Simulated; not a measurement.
# Fe (Im-3m): from the listed cell to zero pressure

Aim: the volume at which the pressure of Fe (Im-3m) vanishes. The run doesn't test whether this is the element's stable form.

The COD entry's cell or inner coordinates are ideal or old and differ from later refinements, so a difference from it is no clean test against experiment.

Program: an electronic-structure code. Level of theory: DFT PBE, scalar-relativistic, plane waves, PAW. These are calculated values, not measurements.

**1. The system as given**

It takes space group Im-3m (No. 229, cubic). The conventional cell has a = 2.886 Å, b = 2.886 Å, c = 2.886 Å, α = 90.00°, β = 90.00°, γ = 90.00°. Around Fe (site symmetry m-3m) lie 8 Fe at 2.50 Å.

Structure file:

```
CELL_PARAMETERS angstrom
-1.44300 1.44300 1.44300
1.44300 -1.44300 1.44300
1.44300 1.44300 -1.44300
ATOMIC_POSITIONS crystal
Fe 0.00000 0.00000 0.00000
```

The moments start at Fe 2.50 μB.

**2. First run, at the start cell**

input.yaml reads:

```yaml
crystal:
  lattice:
    - [-1.443, 1.443, 1.443]
    - [1.443, -1.443, 1.443]
    - [1.443, 1.443, -1.443]
  atoms:
    - { symbol: Fe, position: [0.0, 0.0, 0.0], spin: 2.5 }
basis:
  ecutwfc: 420
  ecutrho_ratio: 4
kpoints:
  mp_grid: { grid: [22, 22, 22] }
hamiltonian:
  xc: pbe
scf:
  occupations: { method: gaussian, width: 0.05 }
output:
  forces: true
  stress: true
  eigenvalues: true
  populations: true
magnetization:
  spin_polarized: true
```

The run is started by

```
$ dft run input.yaml --threads 2 --pin off --max-ram 5120MiB --backend cpu --events-out ev --progress --plain --runs-dir out
```

What it wrote, shortened:

```text
Warning: RAYON_NUM_THREADS=2 ignored (pool sized by the plan → 2); use --threads N
[...]
Pseudopotentials: kind: paw
Pseudopotential: Fe, paw, valence charge 16, recommended cutoff 420 eV (normal), Fe.paw
Functional definition: PBE
[...]
Crystal: 1 atoms, lattice volume = 12.019 Å³
Basis set: ecut = 420 eV, 225 PW (Γ), exchange–correlation on 36×36×36 points (8 copies of the dense FFT grid, shifted against one another)
Bands: 14, of which v1, the nominal top of the filled ones, is band 8 counted from 1 (7 counted from 0)
Symmetry: 48 space group operations
Space group: Im-3m (ITA 229), of the structure as read, at distance tolerance 2.3e-5 Å
Magnetic group: BNS 229.140 (UNI 1642), of the structure as read, at distance tolerance 2.3e-5 Å
k-points: 328 of 10648
[...]
Starting moments: Σ|m| = 2.5 μB on 1 of 1 site
[...]
SCF iter   1: F=—  HF=-4480.515981 eV  |F-HF|=—  |Δ(HF+E_count)|=         —  Δρ=7.15e-2 (↑7.05e-2 ↓7.15e-2)  dr2=1.44e0  dr2_m=6.76e-2  M=2.157 μB ∫|m|=2.196 μB  β_m=0.30  ethr=3.10e-3  ⟨swp⟩=4.6  Hψ=43737  notcnv=0
[...]
SCF iter  11: F=-4480.463678 eV  HF=-4480.463678 eV  |F-HF|=5.57e-10  |Δ(HF+E_count)|=  3.35e-10  Δρ=2.15e-6 (↑2.15e-6 ↓7.37e-7)  dr2=6.90e-10  dr2_m=7.21e-11  M=2.261 μB ∫|m|=2.391 μB  ethr=6.57e-11  ⟨swp⟩=5.3  Hψ=34568  notcnv=0
[...]
SCF converged after 11 iterations
Magnetization: 2.2608 μB (9.1304 up, 6.8696 down)
Absolute magnetization: 2.3908 μB (∫|ρ↑−ρ↓|, with the PAW one-centre terms)
Spin contamination: 0.0420 ħ² per cell (⟨S²⟩ above its minimum at these occupations)
Per-site moments (μB) at R_I (Å): [(2.316475465085755, 1.0309815925702797)]
Free energy (F): -4480.463678 eV
[...]
E sigma→0 (E₀):  -4480.462951 eV
Entropy (-TS):   -0.001455 eV (-1.455 meV/atom)
Fermi energy:    17.249397 eV
[...]
--- Forces (eV/Å), atoms counted from 1 ---
  atom   1  Fe    -0.00000000     0.00000000     0.00000000
[...]
--- Stress (GPa, compression-positive) ---
       -9.600496       0.000000       0.000000
        0.000000      -9.600496       0.000000
        0.000000      -0.000000      -9.600496
  P = ⅓ Tr σ = -9.6005 GPa (-96.005 kbar)
--- Band table (eV; the first three rows and the last of 656) ---
  k-point 0 ↑: bands = ["-70.7491", "-36.5854", "-36.5854", "-36.5854", "9.0836", "15.0787", "15.0787", "15.0787", "16.1931", "16.1931", "41.1614", "41.1614", "41.1614", "46.2445"]
[...]
--- Löwdin populations: 1 site ---
  site symbol       q [e]    m [muB]
     0     Fe     15.7756     2.3349
  spilling = 0.014023 (of n_electrons = 16.000000)
```

Wall time 6.8 s (2 threads of AMD EPYC 7R13 (Zen 3), shared host); peak memory 0.41 GiB.

In short: volume 12.019 Å³/atom, pressure -9.60 GPa, no gap, moments in the atoms' spheres Fe 2.32 μB.

**3. A new volume, run 2**

Changes to input.yaml since step 2:

```diff
@@ -2,7 +2,7 @@
   lattice:
-    - [-1.443, 1.443, 1.443]
-    - [1.443, -1.443, 1.443]
-    - [1.443, 1.443, -1.443]
+    - [-1.4115332172, 1.4115332172, 1.4115332172]
+    - [1.4115332172, -1.4115332172, 1.4115332172]
+    - [1.4115332172, 1.4115332172, -1.4115332172]
   atoms:
-    - { symbol: Fe, position: [0.0, 0.0, 0.0], spin: 2.5 }
+    - { symbol: Fe, position: [0.0, 0.0, 0.0], spin: 2.55 }
 basis:
```

The run is started by

```
$ dft run input.yaml --threads 2 --pin off --max-ram 5120MiB --backend cpu --events-out ev --progress --plain --runs-dir out
```

What it wrote, shortened:

```text
Warning: RAYON_NUM_THREADS=2 ignored (pool sized by the plan → 2); use --threads N
[...]
Pseudopotentials: kind: paw
Pseudopotential: Fe, paw, valence charge 16, recommended cutoff 420 eV (normal), Fe.paw
Functional definition: PBE
[...]
Crystal: 1 atoms, lattice volume = 11.250 Å³
Basis set: ecut = 420 eV, 225 PW (Γ), exchange–correlation on 36×36×36 points (8 copies of the dense FFT grid, shifted against one another)
Bands: 14, of which v1, the nominal top of the filled ones, is band 8 counted from 1 (7 counted from 0)
Symmetry: 48 space group operations
Space group: Im-3m (ITA 229), of the structure as read, at distance tolerance 2.2e-5 Å
Magnetic group: BNS 229.140 (UNI 1642), of the structure as read, at distance tolerance 2.2e-5 Å
k-points: 328 of 10648
[...]
Starting moments: Σ|m| = 2.55 μB on 1 of 1 site
[...]
Absolute magnetization: 2.2621 μB (∫|ρ↑−ρ↓|, with the PAW one-centre terms)
Spin contamination: 0.0355 ħ² per cell (⟨S²⟩ above its minimum at these occupations)
Per-site moments (μB) at R_I (Å): [(2.194364853734226, 1.0084994901141415)]
Free energy (F): -4480.485371 eV
[...]
E sigma→0 (E₀):  -4480.484885 eV
Entropy (-TS):   -0.000972 eV (-0.972 meV/atom)
Fermi energy:    18.753846 eV
[...]
--- Forces (eV/Å), atoms counted from 1 ---
  atom   1  Fe    -0.00000000    -0.00000000    -0.00000000
[...]
--- Stress (GPa, compression-positive) ---
        1.664220       0.000000       0.000000
       -0.000000       1.664220       0.000000
       -0.000000      -0.000000       1.664220
  P = ⅓ Tr σ = 1.6642 GPa (16.642 kbar)
--- Band table (eV; the first three rows and the last of 656) ---
  k-point 0 ↑: bands = ["-69.3265", "-35.1114", "-35.1114", "-35.1114", "10.1714", "16.4482", "16.4482", "16.4482", "17.6777", "17.6777", "43.2066", "43.2066", "43.2066", "48.7470"]
[...]
--- Löwdin populations: 1 site ---
  site symbol       q [e]    m [muB]
     0     Fe     15.7795     2.2177
  spilling = 0.013779 (of n_electrons = 16.000000)
```

It took 4.9 s on 2 threads of AMD EPYC 7R13 (Zen 3), shared host; peak memory 0.44 GiB.

In short: volume 11.250 Å³/atom, pressure 1.66 GPa, metallic, moments in the atoms' spheres Fe 2.19 μB.

**4. A new volume, run 3**

input.yaml reads:

```yaml
crystal:
  lattice:
    - [-1.4155932732, 1.4155932732, 1.4155932732]
    - [1.4155932732, -1.4155932732, 1.4155932732]
    - [1.4155932732, 1.4155932732, -1.4155932732]
  atoms:
    - { symbol: Fe, position: [0.0, 0.0, 0.0], spin: 2.41 }
basis:
  ecutwfc: 420
  ecutrho_ratio: 4
kpoints:
  mp_grid: { grid: [22, 22, 22] }
hamiltonian:
  xc: pbe
scf:
  occupations: { method: gaussian, width: 0.05 }
output:
  forces: true
  stress: true
  eigenvalues: true
  populations: true
magnetization:
  spin_polarized: true
```

The run is started by

```
$ dft run input.yaml --threads 2 --pin off --max-ram 5120MiB --backend cpu --events-out ev --progress --plain --runs-dir out
```

What it wrote, shortened:

```text
Warning: RAYON_NUM_THREADS=2 ignored (pool sized by the plan → 2); use --threads N
[...]
Pseudopotentials: kind: paw
Pseudopotential: Fe, paw, valence charge 16, recommended cutoff 420 eV (normal), Fe.paw
Functional definition: PBE
[...]
Crystal: 1 atoms, lattice volume = 11.347 Å³
Basis set: ecut = 420 eV, 225 PW (Γ), exchange–correlation on 36×36×36 points (8 copies of the dense FFT grid, shifted against one another)
Bands: 14, of which v1, the nominal top of the filled ones, is band 8 counted from 1 (7 counted from 0)
Symmetry: 48 space group operations
Space group: Im-3m (ITA 229), of the structure as read, at distance tolerance 2.2e-5 Å
Magnetic group: BNS 229.140 (UNI 1642), of the structure as read, at distance tolerance 2.2e-5 Å
k-points: 328 of 10648
[...]
Starting moments: Σ|m| = 2.41 μB on 1 of 1 site
[...]
Absolute magnetization: 2.2732 μB (∫|ρ↑−ρ↓|, with the PAW one-centre terms)
Spin contamination: 0.0362 ħ² per cell (⟨S²⟩ above its minimum at these occupations)
Per-site moments (μB) at R_I (Å): [(2.2047624780727486, 1.0114002822144914)]
Free energy (F): -4480.485827 eV
[...]
E sigma→0 (E₀):  -4480.485332 eV
Entropy (-TS):   -0.000990 eV (-0.990 meV/atom)
Fermi energy:    18.551290 eV
[...]
--- Forces (eV/Å), atoms counted from 1 ---
  atom   1  Fe    -0.00000000    -0.00000000    -0.00000000
[...]
--- Stress (GPa, compression-positive) ---
       -0.144204      -0.000000      -0.000000
       -0.000000      -0.144204      -0.000000
        0.000000      -0.000000      -0.144204
  P = ⅓ Tr σ = -0.1442 GPa (-1.442 kbar)
--- Band table (eV; the first three rows and the last of 656) ---
  k-point 0 ↑: bands = ["-69.5160", "-35.3082", "-35.3082", "-35.3082", "10.0250", "16.2668", "16.2668", "16.2668", "17.4785", "17.4785", "42.9352", "42.9352", "42.9352", "48.4133"]
[...]
--- Löwdin populations: 1 site ---
  site symbol       q [e]    m [muB]
     0     Fe     15.7789     2.2274
  spilling = 0.013816 (of n_electrons = 16.000000)
```

Run time: 5.9 s. Hardware: 2 threads of AMD EPYC 7R13 (Zen 3), shared host; peak memory 0.43 GiB.

This gives: volume 11.347 Å³/atom, pressure -0.14 GPa, metallic, moments in the atoms' spheres Fe 2.20 μB.

**5. The runs together**

| run | functional | volume (Å³/atom) | pressure (GPa) | energy from the first of its functional (meV/atom) | k mesh |
| --- | --- | --- | --- | --- | --- |
| 1 | PBE | 12.019 | -9.60 | 0.0 | 22×22×22 |
| 2 | PBE | 11.250 | 1.66 | -21.9 | 22×22×22 |
| 3 | PBE | 11.347 | -0.14 | -22.4 | 22×22×22 |

**6. What came out**

| quantity | value |
| --- | --- |
| volume | 11.347 Å³/atom |
| pressure | -0.14 GPa |
| conventional cell | a = 2.831 Å, b = 2.831 Å, c = 2.831 Å, α = 90.00°, β = 90.00°, γ = 90.00° |
| gap on the mesh | none (metal) |
| moments in the spheres | Fe 2.20 μB |

**Reading.** The volume went from 12.02 to 11.35 Å³/atom (-5.6 %), where 0.14 GPa is left. Only the order of the starting moments is followed; others weren't tried in this session.
